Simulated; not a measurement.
# B2PbSe4: what a guessed cell relaxes into

Where does this trial cell of B2PbSe4 go when cell and atoms are let free?

Computed with an electronic-structure code (DFT PBE, scalar-relativistic, plane waves, PAW, unless a step's input says otherwise).

## 1. The structure to begin with

Symmetry: R-3m, No. 166, trigonal system. Conventional cell: a = 4.459 Å, b = 4.459 Å, c = 25.357 Å, α = 90.00°, β = 90.00°, γ = 120.00°. B (site symmetry 3m) has 7 Se at 2.60 to 2.98 Å and 3 Pb at 3.37 Å in its first shell of neighbours. Pb (site symmetry -3m) has 6 B at 3.37 Å and 8 Se at 3.68 to 3.75 Å in its first shell of neighbours. Se (site symmetry 3m) is surrounded by 3 B at 2.63 Å and 7 Se at 2.74 to 3.29 Å and 3 Pb at 3.75 Å. Se (site symmetry 3m) is surrounded by 4 B at 2.60 to 2.98 Å and 9 Se at 2.74 to 3.29 Å and 1 Pb at 3.68 Å.

As a file:

```cif
data_structure
_symmetry_space_group_name_H-M 'R-3m:H'
_symmetry_Int_Tables_number 166
_cell_length_a 4.4587
_cell_length_b 4.4587
_cell_length_c 25.3571
_cell_angle_alpha 90.000
_cell_angle_beta 90.000
_cell_angle_gamma 120.000
_cell_volume 436.56
loop_
_atom_site_label
_atom_site_type_symbol
_atom_site_symmetry_multiplicity
_atom_site_Wyckoff_symbol
_atom_site_fract_x
_atom_site_fract_y
_atom_site_fract_z
_atom_site_occupancy
B1 B 6 c 0.00000 0.00000 0.75238 1
Pb1 Pb 3 a 0.00000 0.00000 0.00000 1
Se1 Se 6 c 0.66667 0.33333 0.89254 1
Se2 Se 6 c 0.00000 0.00000 0.85500 1
```

Recipe of the guess: species swapped into a database cell of SrCu4As2 (R-3m, No. 166), with Pb on the Sr sites, Se on the Cu sites and B on the As sites. The dimensions are guesses.

## 2. The guess as it stands, on a coarse mesh

Input file input.yaml:

```yaml
crystal:
  lattice:
    - [2.22934303, 1.2871118, 8.45237644]
    - [-2.22934303, 1.2871118, 8.45237644]
    - [0.0, -2.5742236, 8.45237644]
  atoms:
    - { symbol: B, position: [0.75238281, 0.75238281, 0.75238281] }
    - { symbol: B, position: [0.24761719, 0.24761719, 0.24761719] }
    - { symbol: Pb, position: [0.0, 0.0, 0.0] }
    - { symbol: Se, position: [0.5592038, 0.5592038, 0.5592038] }
    - { symbol: Se, position: [0.85500026, 0.85500026, 0.85500026] }
    - { symbol: Se, position: [0.4407962, 0.4407962, 0.4407962] }
    - { symbol: Se, position: [0.14499974, 0.14499974, 0.14499974] }
basis:
  ecutwfc: 420
kpoints:
  mp_grid: { grid: [6, 6, 6] }
hamiltonian:
  xc: pbe
scf:
  occupations: { method: gaussian, width: 0.1 }
  lower_state_search: "off"
output:
  forces: true
  stress: true
  eigenvalues: true
```

Started as:

```bash
$ dft run input.yaml --threads 1 --pin off --max-ram 2560MiB --backend cpu --events-out ev --progress --plain --runs-dir out
```

Standard output (excerpt; [...] marks lines left out):

```text
[...]
SCF converged after 9 iterations
Free energy (F): -34085.781964 eV
[...]
E sigma→0 (E₀):  -34085.769608 eV
Entropy (-TS):   -0.024713 eV (-3.530 meV/atom)
Fermi energy:    9.343710 eV
[...]
--- Forces (eV/Å), atoms counted from 1 ---
  atom   1  B      0.00000000    -0.00000000     0.49128524
  atom   2  B     -0.00000000     0.00000000    -0.49128524
  atom   3  Pb     0.00000000     0.00000000    -0.00000000
  atom   4  Se     0.00000000    -0.00000000     2.05124069
  atom   5  Se    -0.00000000    -0.00000000    -0.09368253
  atom   6  Se    -0.00000000     0.00000000    -2.05124069
  atom   7  Se     0.00000000     0.00000000     0.09368253
[...]
--- Stress (GPa, compression-positive) ---
        1.315380       0.000000       0.000000
        0.000000       1.315380       0.000000
        0.000000       0.000000      -2.927084
  P = ⅓ Tr σ = -0.0988 GPa (-0.988 kbar)
--- Band table (eV; the first three rows and the last of 32) ---
[...]
```

Run time: 4.5 s. Hardware: 1 thread of AMD EPYC 9R45 (Zen 5), shared host; peak memory 0.54 GiB.

The probe gives pressure -0.1 GPa, largest force 2.05 eV/Å, gap on this mesh none (metal). A cheap, loose relaxation comes first.

## 3. Coarse relaxation

input.yaml: that of step 2 with these lines changed.

```diff
@@ -26 +26,6 @@
   eigenvalues: true
+relax:
+  adjacent_minimum: "off"
+  f_tol: 0.04
+  max_steps: 70
+  cell: { stress_tol: 0.4 }
```

Started as:

```bash
$ dft run input.yaml --threads 1 --pin off --max-ram 2560MiB --backend cpu --events-out ev --progress --plain --runs-dir out
```

Standard output:

```text
Warning: RAYON_NUM_THREADS=1 ignored (pool sized by the plan → 1); use --threads N
basis.fft_grid_basis auto: the FFT boxes are laid along the combinations [[1, 0, -1], [0, 1, -1], [0, 0, 1]] of the cell's own vectors, 4.459, 4.459 and 8.836 Å long. The dense box has 30×30×60 points. Along the cell's own vectors, as sized, it would have 60×60×60, 4.00 times as many. Of the 12 symmetry operations that the crystal satisfies within crystal.symmetry.tolerance (time reversal apart; of a slab, those that keep its plane) the dense box along the cell's own vectors carries 12, and the one as laid loses 8 of those. basis.fft_grid_basis: typed keeps the cell's own vectors: state it where this run's energies or levels are differenced outside the engine with another run's, or held beside a run that keeps those vectors.
Engine: dft, x86_64-unknown-linux-gnu
Pseudopotentials: kind: paw
Pseudopotential: B, paw, valence charge 3, recommended cutoff 420 eV (normal), B.paw
Pseudopotential: Pb, paw, valence charge 14, recommended cutoff 420 eV (normal), Pb.paw
Pseudopotential: Se, paw, valence charge 16, recommended cutoff 420 eV (normal), Se.paw
Functional definition: PBE
  parameter kappa = 0.804
  parameter beta = 0.06672455060314922
  exchange = pbe_x(kappa = kappa, mu = beta*pi^2/3)
  correlation = pbe_c(beta = beta)
Crystal: 7 atoms, lattice volume = 145.520 Å³
Basis set: ecut = 420 eV, 2861 PW (Γ), FFT grids on a1−a3, a2−a3, a3, exchange–correlation on 60×60×120 points (8 copies of the dense FFT grid, shifted against one another)
Bands: 51, of which v1, the nominal top of the filled ones, is band 42 counted from 1 (41 counted from 0)
Symmetry: 12 space group operations
Space group: R-3m (ITA 166), of the structure as read, at distance tolerance 5.3e-5 Å
k-points: 32 of 216
Non-local potential: B, projectors of the file, l = 0: 2, l = 1: 2, l = 2: 1
Non-local potential: Pb, projectors of the file, l = 0: 2, l = 1: 2, l = 2: 2, l = 3: 2
Non-local potential: Se, projectors of the file, l = 0: 2, l = 1: 2, l = 2: 3, l = 3: 1
PAW form: soft (Blöchl's): semilocal exchange-correlation on the pseudo side does not see the compensation charge
PAW one-centre angular grid: B, 110 points (default); XC on 64 Gauss nodes
PAW one-centre angular grid: Pb, 590 points (default); XC on 64 Gauss nodes
PAW one-centre angular grid: Se, 590 points (default); XC on 64 Gauss nodes
Initial density: superposition of atomic densities (neutral atoms: chi_scale 0, normalization atom), corrected by the library's trained network
Initial wavefunctions: pseudopotential atomic-orbital guess
Functional: x = pbe(κ = 0.804, μ = 0.2195149727645171), c = pbe(β = 0.06672455060314922)
SCF iter   1: F=—  HF=-34085.810670 eV  |F-HF|=—  |Δ(HF+E_count)|=         —  Δρ=4.63e-3  dr2=1.85e-1  ethr=1.77e-3  ⟨swp⟩=8.3  Hψ=6168  notcnv=0
preconditioner: auto → Kerker (q_TF=auto, 2.490 Å⁻¹)  [metal: Δε(μ)=0.016 eV  Ē_g=10.878 eV  σ=0.100 eV  W_gap=0.09  n_scr=36 (ndim 8)  ℏωp=20.4 eV  f_vac=0.009  D(μ)=4.49/eV (n_scr^D=30)]
SCF iter   2: F=—  HF=-34085.792046 eV  |F-HF|=—  |Δ(HF+E_count)|=   1.86e-2  Δρ=2.65e-3  dr2=7.18e-2  ethr=2.20e-4  ⟨swp⟩=1.0  Hψ=1888  notcnv=0  defer=1
SCF iter   3: F=—  HF=-34085.783023 eV  |F-HF|=—  |Δ(HF+E_count)|=   9.02e-3  Δρ=7.44e-4  dr2=5.33e-3  ethr=8.55e-5  ⟨swp⟩=2.0  Hψ=1693  notcnv=0  defer=1
SCF iter   4: F=—  HF=-34085.782014 eV  |F-HF|=—  |Δ(HF+E_count)|=   1.01e-3  Δρ=5.18e-4  dr2=5.56e-4  ethr=6.34e-6  ⟨swp⟩=2.0  Hψ=2872  notcnv=0  defer=1
SCF iter   5: F=—  HF=-34085.781976 eV  |F-HF|=—  |Δ(HF+E_count)|=   3.83e-5  Δρ=1.29e-4  dr2=8.85e-5  ethr=6.62e-7  ⟨swp⟩=2.0  Hψ=1779  notcnv=0  defer=1
SCF iter   6: F=—  HF=-34085.781962 eV  |F-HF|=—  |Δ(HF+E_count)|=   1.40e-5  Δρ=6.00e-5  dr2=1.20e-5  ethr=1.05e-7  ⟨swp⟩=1.9  Hψ=1897  notcnv=0  defer=28
SCF iter   7: F=—  HF=-34085.781964 eV  |F-HF|=—  |Δ(HF+E_count)|=   2.41e-6  Δρ=2.10e-5  dr2=1.21e-6  ethr=1.42e-8  ⟨swp⟩=2.0  Hψ=1965  notcnv=0  defer=30
SCF iter   8: F=—  HF=-34085.781965 eV  |F-HF|=—  |Δ(HF+E_count)|=   5.35e-7  Δρ=1.18e-5  dr2=4.18e-7  ethr=1.45e-9  ⟨swp⟩=2.0  Hψ=2900  notcnv=0  defer=30
SCF iter   9: F=-34085.781964 eV  HF=-34085.781964 eV  |F-HF|=2.60e-9  |Δ(HF+E_count)|=   1.44e-7  Δρ=4.46e-6  dr2=3.48e-8  ethr=1.19e-10  ⟨swp⟩=7.9  Hψ=7629  notcnv=0
SCF 1 converged in 9 iterations: F = -34085.781964 eV  dr2 = 3.48e-8
relax step   1: F+E_penalty+E_count = -34085.78196442 eV  Δ(F+E_penalty+E_count) = +0.000e0 eV  max|allowed force component| = 2.051e0 eV/Å  Δτ_max = 0.0000 Å  P = -0.099 GPa  Ω = 145.520 Å³  (9 SCF iters, dr2 threshold 1.00e-7 eV, accepted)
[... from here on, the SCF cycles and remarks between the steps are left out, and one step in 2 is shown ...]
relax step   2: F+E_penalty+E_count = -34086.49849452 eV  Δ(F+E_penalty+E_count) = -7.165e-1 eV  max|allowed force component| = 1.346e0 eV/Å  Δτ_max = 0.1961 Å  P = -1.390 GPa  Ω = 145.305 Å³  energy of the carried Pulay correction = +4.296e-5 eV  (8 SCF iters, dr2 threshold 7.00e-7 eV, accepted)
relax step   4: F+E_penalty+E_count = -34088.19537844 eV  Δ(F+E_penalty+E_count) = -8.206e-1 eV  max|allowed force component| = 9.580e-1 eV/Å  Δτ_max = 0.1950 Å  P = +1.346 GPa  Ω = 140.874 Å³  energy of the carried Pulay correction = +9.437e-4 eV  (8 SCF iters, dr2 threshold 7.00e-7 eV, accepted)
relax step   6: F+E_penalty+E_count = -34088.85489784 eV  Δ(F+E_penalty+E_count) = -3.027e-1 eV  max|allowed force component| = 6.891e-1 eV/Å  Δτ_max = 0.1938 Å  P = -1.346 GPa  Ω = 147.714 Å³  energy of the carried Pulay correction = -4.351e-4 eV  (9 SCF iters, dr2 threshold 7.00e-7 eV, accepted)
relax step   8: F+E_penalty+E_count = -34089.23988383 eV  Δ(F+E_penalty+E_count) = -2.055e-1 eV  max|allowed force component| = 4.981e-1 eV/Å  Δτ_max = 0.1355 Å  P = -0.438 GPa  Ω = 152.890 Å³  energy of the carried Pulay correction = -1.437e-3 eV  (6 SCF iters, dr2 threshold 7.00e-7 eV, accepted)
relax step  10: F+E_penalty+E_count = -34089.62735983 eV  Δ(F+E_penalty+E_count) = -2.060e-1 eV  max|allowed force component| = 4.844e-1 eV/Å  Δτ_max = 0.1509 Å  P = +0.167 GPa  Ω = 158.121 Å³  energy of the carried Pulay correction = -2.414e-3 eV  (7 SCF iters, dr2 threshold 7.00e-7 eV, accepted)
relax step  12: F+E_penalty+E_count = -34090.21676173 eV  Δ(F+E_penalty+E_count) = -2.704e-1 eV  max|allowed force component| = 3.986e-1 eV/Å  Δτ_max = 0.1045 Å  P = +0.233 GPa  Ω = 164.448 Å³  energy of the carried Pulay correction = -3.553e-3 eV  (7 SCF iters, dr2 threshold 7.00e-7 eV, accepted)
relax step  14: F+E_penalty+E_count = -34090.64794089 eV  Δ(F+E_penalty+E_count) = -1.810e-1 eV  max|allowed force component| = 6.878e-1 eV/Å  Δτ_max = 0.0633 Å  P = +0.531 GPa  Ω = 161.710 Å³  energy of the carried Pulay correction = -3.066e-3 eV  (7 SCF iters, dr2 threshold 7.00e-7 eV, accepted)
relax step  16: F+E_penalty+E_count = -34090.85584896 eV  Δ(F+E_penalty+E_count) = -6.487e-2 eV  max|allowed force component| = 2.849e-1 eV/Å  Δτ_max = 0.0957 Å  P = +0.229 GPa  Ω = 149.780 Å³  energy of the carried Pulay correction = -8.390e-4 eV  (7 SCF iters, dr2 threshold 7.00e-7 eV, accepted)
relax step  18: F+E_penalty+E_count = -34090.86317589 eV  Δ(F+E_penalty+E_count) = -4.711e-3 eV  max|allowed force component| = 8.159e-2 eV/Å  Δτ_max = 0.0210 Å  P = +0.020 GPa  Ω = 150.193 Å³  energy of the carried Pulay correction = -9.191e-4 eV  (6 SCF iters, dr2 threshold 7.00e-7 eV, accepted)
relax step  20: F+E_penalty+E_count = -34090.86520690 eV  Δ(F+E_penalty+E_count) = -1.067e-3 eV  max|allowed force component| = 9.388e-3 eV/Å  Δτ_max = 0.0099 Å  P = +0.036 GPa  Ω = 150.260 Å³  energy of the carried Pulay correction = -9.322e-4 eV  (6 SCF iters, dr2 threshold 5.44e-7 eV, accepted)
relax step  22: F+E_penalty+E_count = -34091.45319654 eV  Δ(F+E_penalty+E_count) = -2.021e-1 eV  max|allowed force component| = 2.266e-1 eV/Å  Δτ_max = 0.0346 Å  P = +1.030 GPa  Ω = 151.981 Å³  energy of the carried Pulay correction = -3.743e-4 eV  (6 SCF iters, dr2 threshold 7.00e-7 eV, accepted)
relax step  24: F+E_penalty+E_count = -34092.25843496 eV  Δ(F+E_penalty+E_count) = -5.680e-1 eV  max|allowed force component| = 9.308e-1 eV/Å  Δτ_max = 0.0595 Å  P = +0.595 GPa  Ω = 145.369 Å³  energy of the carried Pulay correction = +1.154e-3 eV  (9 SCF iters, dr2 threshold 7.00e-7 eV, accepted)
relax step  26: F+E_penalty+E_count = -34093.54746660 eV  Δ(F+E_penalty+E_count) = -4.313e-1 eV  max|allowed force component| = 2.421e-1 eV/Å  Δτ_max = 0.0155 Å  P = +4.326 GPa  Ω = 130.194 Å³  energy of the carried Pulay correction = +3.440e-3 eV  (9 SCF iters, dr2 threshold 7.00e-7 eV, accepted)
relax step  28: F+E_penalty+E_count = -34093.76070264 eV  Δ(F+E_penalty+E_count) = -3.724e-2 eV  max|allowed force component| = 1.445e0 eV/Å  Δτ_max = 0.0498 Å  P = +1.193 GPa  Ω = 138.775 Å³  energy of the carried Pulay correction = +2.437e-3 eV  (9 SCF iters, dr2 threshold 7.00e-7 eV, accepted)
relax step  30: F+E_penalty+E_count = -34093.87177336 eV  Δ(F+E_penalty+E_count) = -1.612e-2 eV  max|allowed force component| = 4.274e-2 eV/Å  Δτ_max = 0.0223 Å  P = -0.347 GPa  Ω = 141.781 Å³  energy of the carried Pulay correction = +1.985e-3 eV  (8 SCF iters, dr2 threshold 7.00e-7 eV, accepted)
relax step  32: F+E_penalty+E_count = -34093.87491168 eV  Δ(F+E_penalty+E_count) = -3.138e-3 eV  max|allowed force component| = 2.954e-2 eV/Å  Δτ_max = 0.0186 Å  P = -0.009 GPa  Ω = 141.050 Å³  energy of the carried Pulay correction = +2.109e-3 eV  (11 SCF iters, accepted)
relax step  34: F+E_penalty+E_count = -34094.00080485 eV  Δ(F+E_penalty+E_count) = -2.763e-2 eV  max|allowed force component| = 3.021e-2 eV/Å  Δτ_max = 0.0131 Å  P = +0.807 GPa  Ω = 142.597 Å³  energy of the carried Pulay correction = -4.241e-4 eV  (7 SCF iters, dr2 threshold 7.00e-7 eV, accepted)
relax step  36: F+E_penalty+E_count = -34094.06402542 eV  Δ(F+E_penalty+E_count) = -3.187e-2 eV  max|allowed force component| = 8.680e-2 eV/Å  Δτ_max = 0.0242 Å  P = +0.349 GPa  Ω = 148.302 Å³  energy of the carried Pulay correction = -1.947e-3 eV  (7 SCF iters, dr2 threshold 7.00e-7 eV, accepted)
relax step  38: F+E_penalty+E_count = -34094.14185488 eV  Δ(F+E_penalty+E_count) = -3.578e-2 eV  max|allowed force component| = 1.794e-1 eV/Å  Δτ_max = 0.0409 Å  P = +0.783 GPa  Ω = 152.952 Å³  energy of the carried Pulay correction = -3.173e-3 eV  (6 SCF iters, dr2 threshold 7.00e-7 eV, accepted)
relax step  40: F+E_penalty+E_count = -34094.13754478 eV  Δ(F+E_penalty+E_count) = +2.441e-2 eV  max|allowed force component| = 5.402e-1 eV/Å  Δτ_max = 0.0398 Å  P = +0.200 GPa  Ω = 162.547 Å³  energy of the carried Pulay correction = -5.502e-3 eV  (8 SCF iters, dr2 threshold 7.00e-7 eV, rejected (line search))
relax step  42: F+E_penalty+E_count = -34094.16216165 eV  Δ(F+E_penalty+E_count) = +2.176e-3 eV  max|allowed force component| = 6.951e-2 eV/Å  Δτ_max = 0.0544 Å  P = -0.140 GPa  Ω = 159.840 Å³  energy of the carried Pulay correction = -4.873e-3 eV  (7 SCF iters, dr2 threshold 4.97e-7 eV, rejected (line search))
relax step  44: F+E_penalty+E_count = -34094.18313082 eV  Δ(F+E_penalty+E_count) = -1.776e-2 eV  max|allowed force component| = 1.669e-2 eV/Å  Δτ_max = 0.0000 Å  P = +0.223 GPa  Ω = 158.920 Å³  stress off target by 4.70e-1 GPa  SCF on the basis re-selected at this cell (its energy is not comparable with the rows above)  (7 SCF iters)
relax step  46: F+E_penalty+E_count = -34094.18844093 eV  Δ(F+E_penalty+E_count) = -2.835e-3 eV  max|allowed force component| = 6.548e-3 eV/Å  Δτ_max = 0.0066 Å  P = +0.082 GPa  Ω = 161.415 Å³  energy of the carried Pulay correction = -6.406e-4 eV  (5 SCF iters, dr2 threshold 4.21e-7 eV, accepted)
relax step  48: F+E_penalty+E_count = -34094.19350563 eV  Δ(F+E_penalty+E_count) = -2.064e-3 eV  max|allowed force component| = 1.223e-2 eV/Å  Δτ_max = 0.0168 Å  P = -0.025 GPa  Ω = 166.713 Å³  energy of the carried Pulay correction = -2.190e-3 eV  (8 SCF iters, accepted)
relax step  50: F+E_penalty+E_count = -34094.19757341 eV  Δ(F+E_penalty+E_count) = -3.680e-3 eV  max|allowed force component| = 1.685e-2 eV/Å  Δτ_max = 0.0000 Å  P = +0.063 GPa  Ω = 169.237 Å³  stress off target by 1.33e-1 GPa  SCF on the basis re-selected at this cell (its energy is not comparable with the rows above)  (8 SCF iters)
[... 1 line left out ...]
SCF converged after 8 iterations
Free energy (F): -34094.197573 eV
Harris-Foulkes:  -34094.197573 eV  (|F-HF|=2.89e-9)
Internal energy: -34094.184795 eV  (E = F + TS)
E sigma→0 (E₀):  -34094.191184 eV
Entropy (-TS):   -0.012779 eV (-1.826 meV/atom)
Fermi energy:    7.256098 eV
--- Per-component energies (eV) ---
  E_band       = -1718.657948
  E_kinetic    = 851.778887
  E_local      = -14071.362168  (includes V_loc(G=0)·N_el)
  E_nonlocal   = -2006.981224
  E_hartree    = 6786.027398
  E_xc         = -698.260880
  E_vxc        = -596.700815  (∫ρ·V_xc dr)
  E_paw        = -18209.458374  (= ΣΔE_a)
  E_vpaw       = 532.551215  (= ΣTr[D̂ρ^β])
  E_aug_tail   = -0.002425  (compensation charges beyond the density's cutoff)
  E_ewald      = -6745.926009
  E_smearing   = -0.012779  (= −TS)
  E_closure    = -0.000000  (closes the sum)
  Σ components = -34094.197573   (vs F -34094.197573, Δ=0.00e0)
--- Forces (eV/Å), atoms counted from 1 ---
  atom   1  B      0.00000000     0.00000000    -0.00433932
  atom   2  B     -0.00000000    -0.00000000     0.00433932
  atom   3  Pb    -0.00000000     0.00000000    -0.00000000
  atom   4  Se     0.00000000     0.00000000     0.01108182
  atom   5  Se    -0.00000000    -0.00000000     0.01685072
  atom   6  Se    -0.00000000    -0.00000000    -0.01108182
  atom   7  Se     0.00000000     0.00000000    -0.01685072
  max |Σ_I F_I| component: 3.47e-18 eV/Å
--- Stress (GPa, compression-positive) ---
        0.027322       0.000000      -0.000000
        0.000000       0.027322       0.000000
       -0.000000       0.000000       0.133128
  P = ⅓ Tr σ = 0.0626 GPa (0.626 kbar)
--- Band table (eV; the first three rows and the last of 32) ---
[... 4 lines left out ...]
--- Relaxed structure (46 steps of the walk, 43 accepted, 4 SCFs on fresh bases) ---
  F+E_penalty+E_count = -34094.19757341 eV   max|allowed force component| = 1.685e-2 eV/Å   (the final SCF, on the basis selected at the relaxed cell)
  cell:  # Å, volume = 169.2374 Å³
    - [1.6327510554174447, 0.9426692613649064, 18.32591663164548]
    - [-1.632751055417443, 0.9426692613649064, 18.32591663164548]
    - [8.4505838541235e-16, -1.8853385227298127, 18.32591663164548]
  atoms:
    - { symbol: B, position: [0.7611160207080945, 0.7611160207080945, 0.7611160207080945] }
    - { symbol: B, position: [0.23888397929190516, 0.2388839792919052, 0.2388839792919052] }
    - { symbol: Pb, position: [2.0889991039075829e-19, 2.0889991039075737e-19, 2.0889991039075769e-19] }
    - { symbol: Se, position: [0.5896030459219576, 0.5896030459219576, 0.5896030459219576] }
    - { symbol: Se, position: [0.7968056633589046, 0.7968056633589047, 0.7968056633589047] }
    - { symbol: Se, position: [0.41039695407804233, 0.4103969540780424, 0.4103969540780424] }
    - { symbol: Se, position: [0.20319433664109465, 0.20319433664109457, 0.2031943366410946] }
```

Run time: 3.8 min. Hardware: 1 thread of AMD EPYC 9R45 (Zen 5), shared host; peak memory 0.61 GiB.

Relaxation path:

```csv
step,E - E(step 1) (eV/cell),largest force component (eV/Å),pressure (GPa),volume (Å³)
1,0.0000,2.0512,-0.10,145.52
2,-0.7165,1.3459,-1.39,145.31
3,-1.5928,1.3824,-0.29,142.40
4,-2.4134,0.9580,1.35,140.87
5,-2.7702,0.5046,0.66,143.78
6,-3.0729,0.6891,-1.35,147.71
7,-3.2524,0.5049,-0.22,149.06
8,-3.4579,0.4981,-0.44,152.89
9,-3.6394,0.3348,1.14,153.23
10,-3.8454,0.4844,0.17,158.12
11,-4.1644,0.3897,0.79,161.83
12,-4.4348,0.3986,0.23,164.45
13,-4.6850,0.2244,-0.42,164.40
14,-4.8660,0.6878,0.53,161.71
15,-5.0090,0.5226,-0.59,156.15
16,-5.0739,0.2849,0.23,149.78
17,-5.0765,0.2709,0.11,150.07
18,-5.0812,0.0816,0.02,150.19
19,-5.0822,0.0933,-0.13,150.62
20,-5.0832,0.0094,0.04,150.26
21,-5.4692,0.0344,2.48,150.26
22,-5.6712,0.2266,1.03,151.98
23,-5.9085,0.6818,1.28,150.28
24,-6.4765,0.9308,0.59,145.37
25,-7.3342,0.3472,1.72,137.13
26,-7.7655,0.2421,4.33,130.19
27,-7.9415,0.5504,3.74,134.11
28,-7.9787,1.4446,1.19,138.78
29,-8.0737,0.2283,1.20,138.09
30,-8.0898,0.0427,-0.35,141.78
31,-8.0881,0.1218,0.44,140.43
32,-8.0929,0.0295,-0.01,141.05
33,-8.1912,0.0377,0.81,141.05
34,-8.2188,0.0302,0.81,142.60
35,-8.2502,0.0267,0.48,145.06
36,-8.2821,0.0868,0.35,148.30
37,-8.3241,0.1760,0.57,150.60
38,-8.3599,0.1794,0.78,152.95
39,-8.3800,0.0433,0.37,156.53
40,-8.3556,0.5402,0.20,162.55
41,-8.3824,0.0891,-0.03,158.41
42,-8.3802,0.0695,-0.14,159.84
43,-8.3834,0.0144,0.09,158.92
44,-8.4012,0.0167,0.22,158.92
45,-8.4036,0.0024,0.20,159.84
46,-8.4065,0.0065,0.08,161.42
47,-8.4095,0.0055,0.16,163.16
48,-8.4115,0.0122,-0.03,166.71
49,-8.4119,0.0164,0.06,169.24
50,-8.4156,0.0169,0.06,169.24
```

Step 1 is the start. Steps 21, 33, 44, 50 each repeat the geometry before them on a plane-wave basis chosen anew, so the energy can jump there without any move. Steps 31, 40, 42 were tried and not accepted.

Lengths and angles in the start's conventional setting:

|  | before | after | change |
| --- | --- | --- | --- |
| a (Å) | 4.459 | 3.266 | -26.8 % |
| b (Å) | 4.459 | 3.266 | -26.8 % |
| c (Å) | 25.357 | 54.978 | +116.8 % |
| volume (Å³/atom) | 20.79 | 24.18 | +16.3 % |
| shortest distance (Å) | 2.602 | 1.962 | -24.6 % |
| space group (0.01 Å) | R-3m | R-3m | same |

The end holds layers, chains or molecules that no bond joins, and this functional has no dispersion term, so the space between them comes out too large.

Forces and stress were held to the start's 12 operations: a distortion of lower symmetry was not tested.

(Part 1 of 3 ends here.)
